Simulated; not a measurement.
# AsF₂ (doublet): relaxing a cheap start

Where does this start of AsF₂ (doublet) end when it is relaxed?

Program: an electronic-structure code, Gaussian basis. Level of theory: UKS PBE0/def2-TZVP. These are calculated values, not measurements.

## (1) Where the work starts

3 atoms, charge 0, spin multiplicity 2.

Atoms are counted from 1 here; the program's logs count them from 0.

Bond lengths: As1–F2 1.754 Å, As1–F3 1.754 Å. Angles: F2–As1–F3 92.4°.

The start was built by rule and, where that kept it together, relaxed with GFN2-xTB. Sticks and bond lists go by distance. No spin-orbit coupling is included. 

## (2) Relaxation

Contents of in.yaml:

```yaml
crystal:
  periodic: [false, false, false]
  atoms:
    - {symbol: As, position_ang: [0.014644, 0.000514, -0.408045]}
    - {symbol: F, position_ang: [-0.039180, 1.265261, 0.805804]}
    - {symbol: F, position_ang: [-0.018569, -1.267289, 0.803352]}
basis:
  gaussian: {orbitals: def2-TZVP}
magnetization: {spin_polarized: true, initial_magnetization: 1}
hamiltonian: {xc: pbe0}
relax: {f_tol: 0.004, max_steps: 80}
```

Command:

```console
> dft run in.yaml --threads 1 --pin off --events-out ev --progress --plain --max-ram 2176MiB
```

Output:

```text
Functional definition: PBE0
  name "PBE0"
  cite "Adamo & Barone, J. Chem. Phys. 110, 6158 (1999) doi:10.1063/1.478522"
  cite "Perdew, Burke & Ernzerhof, Phys. Rev. Lett. 77, 3865 (1996) doi:10.1103/PhysRevLett.77.3865"
  parent pbe
  parameter a = 0.25
  parameter kappa = 0.804
  parameter beta = 0.06672455060314922
  exchange = (1 - a)*pbe_x(kappa = kappa, mu = beta*pi^2/3) + a*exact_x
  correlation = pbe_c(beta = beta)
735 factors; their error is unknown
mean field evaluation 1: about -66262.0035 eV, gradient 3.3e1 eV
mean field evaluation 2: about -66251.4954 eV, gradient 6.8e1 eV
mean field evaluation 4: about -66265.2254 eV, gradient 6.5e-1 eV
mean field evaluation 8: about -66265.4957 eV, gradient 3.3e-1 eV
mean field evaluation 16: about -66265.4959 eV, gradient 4.9e-5 eV
mean field -66265.49586179 eV, -2435.2120565546 hartree, gradient 4.2e-5 eV, S^2 0.754610; 0 other end points of the search recorded, 0 dependent functions left out
the calculation of the forces begins
reference -66265.49587848 eV, -2435.2120571679 hartree; 26, 25 occupied and 84, 85 virtual orbitals, 735 factors
relax step   1: F+E_penalty+E_count = -66265.49586179 eV  Δ(F+E_penalty+E_count) = +0.000e0 eV  max|allowed force component| = 1.278e0 eV/Å  Δτ_max = 0.0000 Å  (30 SCF iters, accepted)
these checks for a lower state are left out or cut short: starts, cluster_reference, orbital_swaps, neighbouring_geometries, increment
735 factors; their error is unknown
mean field -66265.52394522 eV, -2435.2130886013 hartree, gradient 2.3e-5 eV, S^2 0.754722; 0 other end points of the search recorded, 0 dependent functions left out
the calculation of the forces begins
reference -66265.52396185 eV, -2435.2130892125 hartree; 26, 25 occupied and 84, 85 virtual orbitals, 735 factors
relax step   2: F+E_penalty+E_count = -66265.52394522 eV  Δ(F+E_penalty+E_count) = -2.808e-2 eV  max|allowed force component| = 4.481e-1 eV/Å  Δτ_max = 0.0372 Å  (32 SCF iters, accepted)
these checks for a lower state are left out or cut short: starts, cluster_reference, orbital_swaps, neighbouring_geometries, increment
735 factors; their error is unknown
mean field evaluation 32: about -66265.5279 eV, gradient 1.3e-5 eV
mean field -66265.52789547 eV, -2435.2132337706 hartree, gradient 1.3e-5 eV, S^2 0.754757; 0 other end points of the search recorded, 0 dependent functions left out
the calculation of the forces begins
reference -66265.52791214 eV, -2435.2132343832 hartree; 26, 25 occupied and 84, 85 virtual orbitals, 735 factors
relax step   3: F+E_penalty+E_count = -66265.52789547 eV  Δ(F+E_penalty+E_count) = -3.950e-3 eV  max|allowed force component| = 2.901e-2 eV/Å  Δτ_max = 0.0071 Å  (33 SCF iters, accepted)
these checks for a lower state are left out or cut short: starts, cluster_reference, orbital_swaps, neighbouring_geometries, increment
735 factors; their error is unknown
mean field -66265.52794865 eV, -2435.2132357248 hartree, gradient 1.4e-5 eV, S^2 0.754757; 0 other end points of the search recorded, 0 dependent functions left out
the calculation of the forces begins
reference -66265.52796532 eV, -2435.2132363376 hartree; 26, 25 occupied and 84, 85 virtual orbitals, 735 factors
relax step   4: F+E_penalty+E_count = -66265.52794865 eV  Δ(F+E_penalty+E_count) = -5.317e-5 eV  max|allowed force component| = 2.957e-3 eV/Å  Δτ_max = 0.0020 Å  (34 SCF iters, accepted)
735 factors; their error is unknown
mean field evaluation 64: about -66265.5279 eV, gradient 2.7e-5 eV
mean field -66265.52794865 eV, -2435.2132357248 hartree, gradient 1.4e-5 eV, S^2 0.754757; 1 other end points of the search recorded, 0 dependent functions left out
the calculation of the forces begins
reference -66265.52796532 eV, -2435.2132363376 hartree; 26, 25 occupied and 84, 85 virtual orbitals, 735 factors
Total energy: -66265.52796532 eV, -2435.2132363376 hartree
Atom 0 at     0.013168     0.000462    -0.366915 Å, force     0.000106     0.000004    -0.002957 eV/Å
Atom 1 at    -0.038639     1.289558     0.785263 Å, force    -0.000042    -0.001352     0.001477 eV/Å
Atom 2 at    -0.017633    -1.291534     0.782764 Å, force    -0.000064     0.001348     0.001480 eV/Å
Dipole moment:     0.016239     0.000570    -0.452486 e Å
```

Wall time 23 s (1 thread of Arm Neoverse V2, shared host); peak memory 0.25 GiB.

Relaxation path:

| step | energy from step 1 (eV) | largest force component (eV/Å) |
| --- | --- | --- |
| 1 | 0.0000 | 1.2782 |
| 2 | -0.0281 | 0.4481 |
| 3 | -0.0320 | 0.0290 |
| 4 | -0.0321 | 0.0030 |

Close pairs (by a distance rule), those that changed most:

| bond | before (Å) | after (Å) | change (Å) |
| --- | --- | --- | --- |
| As1–F2 | 1.754 | 1.730 | -0.024 |
| As1–F3 | 1.754 | 1.730 | -0.024 |

Mulliken charges at the end point, from the report:

| atom | value (e) |
| --- | --- |
| As1 | 0.67 |
| F2 | -0.33 |
| F3 | -0.33 |

At the end: Bond lengths: As1–F2 1.730 Å, As1–F3 1.730 Å. Angles: F2–As1–F3 96.5°.

## (3) Summary of results

| quantity | value |
| --- | --- |
| steps | 4 |
| energy gained | 0.032 eV |
| shift from the start (rms) | 0.035 Å |
| total energy | -66265.5280 eV |
| dipole moment | 2.17 D |
| ⟨S²⟩ | 0.755 |

What this shows: The bonds of the start are those of the end. As1–F2 went from 1.754 to 1.730 Å. No vibrations were run, so this is a stationary point, not a proven minimum, and this spin need not be the ground state's.
